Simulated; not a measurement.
# Molecular dynamics of Eu₃TaO₆

Input:

```yaml
crystal:
  lattice:
    - [8.577215, 4.288608, 4.288608]
    - [4.288608, 8.577215, 4.288608]
    - [4.288608, 4.288608, 8.577215]
  atoms:
    - { symbol: Eu, position: [0.25, 0.25, 0.25] }
    - { symbol: Eu, position: [0.125, 0.125, 0.125] }
    - { symbol: Eu, position: [0.375, 0.375, 0.375] }
    - { symbol: Ta, position: [0.0, 0.0, 0.0] }
    - { symbol: O, position: [0.875, 0.375, 0.375] }
    - { symbol: O, position: [0.375, 0.875, 0.375] }
    - { symbol: O, position: [0.625, 0.125, 0.125] }
    - { symbol: O, position: [0.125, 0.625, 0.125] }
    - { symbol: O, position: [0.375, 0.375, 0.875] }
    - { symbol: O, position: [0.125, 0.125, 0.625] }
    - { symbol: Eu, position: [0.75, 0.75, 0.75] }
    - { symbol: Eu, position: [0.625, 0.625, 0.625] }
    - { symbol: Eu, position: [0.875, 0.875, 0.875] }
    - { symbol: Ta, position: [0.5, 0.5, 0.5] }
    - { symbol: O, position: [0.375, 0.875, 0.875] }
    - { symbol: O, position: [0.875, 0.375, 0.875] }
    - { symbol: O, position: [0.125, 0.625, 0.625] }
    - { symbol: O, position: [0.625, 0.125, 0.625] }
    - { symbol: O, position: [0.875, 0.875, 0.375] }
    - { symbol: O, position: [0.625, 0.625, 0.125] }
basis:
  ecutwfc: 420.0
kpoints:
  mp_grid: { grid: [2, 2, 2] }
hamiltonian:
  xc: lda
scf:
  occupations: { method: fermi_dirac, width: 0.3 }
  lower_state_search: "off"
md:
  timestep: 0.75
  n_steps: 250
  ensemble: nvt_langevin
  temperature: 3500.0
  initial_velocities: maxwell_boltzmann
  seed: 898653
  friction: 0.02
```

Run as:

```bash
$ dft run input.yaml --threads 2 --pin off --max-ram 5120MiB --backend cpu --events-out ev --progress --plain --runs-dir out
```

It starts from an unrelaxed structure (largest force component 3.58 eV/Å).

Output, in part (step lines):

```
md step     0: t =     0.00 fs  T =  3325.0 K  F+E_penalty+E_count = -77419.69689117 eV  E_kin = 8.595790 eV  (15 SCF iters)
md step     1: t =     0.75 fs  T =  3068.0 K  F+E_penalty+E_count = -77419.83168703 eV  E_kin = 7.931486 eV  (19 SCF iters)
md step     2: t =     1.50 fs  T =  3189.1 K  F+E_penalty+E_count = -77419.99914083 eV  E_kin = 8.244566 eV  (19 SCF iters)
md step     3: t =     2.25 fs  T =  3261.2 K  F+E_penalty+E_count = -77420.18251218 eV  E_kin = 8.430811 eV  (19 SCF iters)
md step     4: t =     3.00 fs  T =  3438.8 K  F+E_penalty+E_count = -77420.36526168 eV  E_kin = 8.890062 eV  (19 SCF iters)
md step     5: t =     3.75 fs  T =  3687.7 K  F+E_penalty+E_count = -77420.52891275 eV  E_kin = 9.533388 eV  (12 SCF iters)
md step     6: t =     4.50 fs  T =  3691.1 K  F+E_penalty+E_count = -77420.68663167 eV  E_kin = 9.542329 eV  (12 SCF iters)
md step     7: t =     5.25 fs  T =  3790.6 K  F+E_penalty+E_count = -77420.83538220 eV  E_kin = 9.799570 eV  (12 SCF iters)
[... lines left out ...]
md step   250: t =   187.50 fs  T =  2248.5 K  F+E_penalty+E_count = -77419.89772124 eV  E_kin = 5.812932 eV  (15 SCF iters)
```

The steps, from the saved trajectory:

```json
{"time (fs)": "0.0", "T (K)": "3325", "potential energy less start (eV)": "0.000"}
{"time (fs)": "6.0", "T (K)": "3759", "potential energy less start (eV)": "-1.267"}
{"time (fs)": "12.0", "T (K)": "3503", "potential energy less start (eV)": "-1.297"}
{"time (fs)": "18.0", "T (K)": "3068", "potential energy less start (eV)": "-0.599"}
{"time (fs)": "24.0", "T (K)": "3559", "potential energy less start (eV)": "-0.315"}
{"time (fs)": "30.0", "T (K)": "4009", "potential energy less start (eV)": "-0.207"}
{"time (fs)": "36.0", "T (K)": "3874", "potential energy less start (eV)": "0.313"}
{"time (fs)": "42.0", "T (K)": "3867", "potential energy less start (eV)": "1.883"}
{"time (fs)": "48.0", "T (K)": "3185", "potential energy less start (eV)": "2.496"}
{"time (fs)": "54.0", "T (K)": "3208", "potential energy less start (eV)": "1.509"}
{"time (fs)": "60.0", "T (K)": "4094", "potential energy less start (eV)": "0.584"}
{"time (fs)": "66.0", "T (K)": "3274", "potential energy less start (eV)": "0.288"}
{"time (fs)": "72.0", "T (K)": "3241", "potential energy less start (eV)": "-0.998"}
{"time (fs)": "78.0", "T (K)": "2862", "potential energy less start (eV)": "-2.004"}
{"time (fs)": "84.0", "T (K)": "3337", "potential energy less start (eV)": "-2.577"}
{"time (fs)": "90.0", "T (K)": "3081", "potential energy less start (eV)": "-2.023"}
{"time (fs)": "96.0", "T (K)": "3257", "potential energy less start (eV)": "-0.915"}
{"time (fs)": "102.0", "T (K)": "2428", "potential energy less start (eV)": "-0.188"}
{"time (fs)": "108.0", "T (K)": "3002", "potential energy less start (eV)": "-0.301"}
{"time (fs)": "114.0", "T (K)": "3714", "potential energy less start (eV)": "-0.925"}
{"time (fs)": "120.0", "T (K)": "3883", "potential energy less start (eV)": "-0.817"}
{"time (fs)": "126.0", "T (K)": "2575", "potential energy less start (eV)": "0.308"}
{"time (fs)": "132.0", "T (K)": "2639", "potential energy less start (eV)": "1.750"}
{"time (fs)": "138.0", "T (K)": "2447", "potential energy less start (eV)": "1.422"}
{"time (fs)": "144.0", "T (K)": "2609", "potential energy less start (eV)": "0.247"}
{"time (fs)": "150.0", "T (K)": "2879", "potential energy less start (eV)": "-0.366"}
{"time (fs)": "156.0", "T (K)": "2536", "potential energy less start (eV)": "-0.197"}
{"time (fs)": "162.0", "T (K)": "2423", "potential energy less start (eV)": "-0.246"}
{"time (fs)": "168.0", "T (K)": "2239", "potential energy less start (eV)": "-0.417"}
{"time (fs)": "174.0", "T (K)": "1686", "potential energy less start (eV)": "-0.413"}
{"time (fs)": "180.0", "T (K)": "2233", "potential energy less start (eV)": "-0.198"}
{"time (fs)": "186.0", "T (K)": "2173", "potential energy less start (eV)": "-0.223"}
```

All steps were run. The mean temperature of the second half is 24 % below the set value. A run of 0.19 ps of so small a system gives no equilibrium averages. Spin polarisation was left off. Limits of this set-up: coarse k mesh, magnetic elements without spin.

Mean squared displacements from the first frame to the last, about the centre of mass: Eu 0.26 Å², Ta 0.35 Å², O 0.79 Å².

Last frame:

```xyz
20
Lattice="8.5772 4.2886 4.2886 4.2886 8.5772 4.2886 4.2886 4.2886 8.5772" Properties=species:S:1:pos:R:3
Eu 4.202 4.317 4.309
Eu 1.700 2.398 2.511
Eu 6.270 6.574 6.005
Ta 0.210 0.543 -0.328
O 10.213 8.164 8.462
O 8.493 10.652 8.828
O 6.237 5.050 4.226
O 4.480 7.328 4.355
O 8.454 8.953 10.745
O 3.576 5.945 6.224
Eu 12.564 13.070 12.751
Eu 10.191 10.690 11.042
Eu 15.600 14.703 14.733
Ta 8.152 8.202 8.524
O 10.425 13.277 11.463
O 12.794 11.020 12.828
O 6.099 8.983 9.259
O 7.660 6.469 8.901
O 12.897 13.929 10.482
O 7.941 8.159 6.786
```

Time of the run: 16 min on 2 threads of AMD EPYC 9R45 96-Core Processor (Zen 5) (shared host), peak memory 1.3 GiB.
